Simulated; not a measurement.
# CrAuS2 under changes of volume

One of the cells (19.299 Å³/atom); the others are scaled copies at fixed shape and fractional positions:

```
Au Cr S
1.0
     1.77062    1.02227    7.10803
    -1.77062    1.02227    7.10803
     0.00000   -2.04454    7.10803
Au Cr S
1 1 2
Direct
  0.00000 0.00000 0.00000
  0.50000 0.50000 0.50000
  0.10768 0.10768 0.10768
  0.89232 0.89232 0.89232
```

The cell comes from a database or a generator and needn't be the stable form of this composition.

```yaml
Program: an electronic-structure code
Functional: r2SCAN
Potentials_or_basis: built-in PAW
Cutoff: "500 eV (not typed: the program's choice for these potentials)"
k_mesh: 9 × 9 × 9
Occupations: fermi-dirac, width 0.05 eV
Spin: collinear spin, ferromagnetic start
Starting_moments: "[0.0, 3.0, 0.0, 0.0] μB"
```

```csv
volume (Å³/atom),energy over the lowest point (meV/atom),pressure (GPa),gap on the mesh (eV),largest force (eV/Å)
18.141,?,?,?,?
18.527,10.19,4.4,1.09,0.028
18.913,2.42,2.1,1.14,0.018
19.299,0.00,0.0,1.15,0.012
19.685,2.37,-1.9,1.11,0.010
20.071,9.03,-3.6,1.07,0.010
20.457,19.50,-5.1,1.03,0.012
```

Task: What does the run at 18.141 Å³/atom give?

Result: Energy over the lowest point 23.97 meV/atom; pressure 7.1 GPa; gap on the mesh 1.03 eV; largest force 0.042 eV/Å.

Worked out: A Birch-Murnaghan fit of order 3 (a polynomial in V^(-2/3)) to the other rows has its minimum at 19.29 Å³/atom with B0 = V·E''(V) = 99 GPa and B' = 4.6 at fixed shape and positions, which overstates the stiffness. It gives 23.97 meV/atom at 18.141 Å³/atom, against the run's 23.97, and -dE/dV = 7.1 GPa, against 7.1. A parabola through the other rows of the gap, of slope 3.49 eV per unit of ln V there, extrapolates to 1.04 eV, against the run's 1.03.

Energies are extrapolated to zero smearing.

Caveats: the magnetic or orbital state may not be the lowest; odd divisions of the mesh miss points on the zone boundary, where band edges often lie, so the gap on the mesh can be too wide; spin-orbit coupling is left out, which moves the levels of the heavy elements; a cell with one magnetic atom can't hold antiferromagnetic order, which such compounds often take; the PAW data sets come from PBE, with cores solved anew for the run's functional, which leaves a small shift of forces and pressure.

A mesh can miss the band edges.

Timing: 7 timed runs behind this (r2SCAN single point; inputs of 4 atoms) needed 36 to 42 s of wall time each (median 38 s), on 2 threads of Arm Neoverse V2. Launch command: `dft run input.yaml --threads 2 --pin off --max-ram 5632MiB --backend cpu --events-out ev --progress --plain --runs-dir out`. The hosts were shared, so the times are rough. The program was a development build.
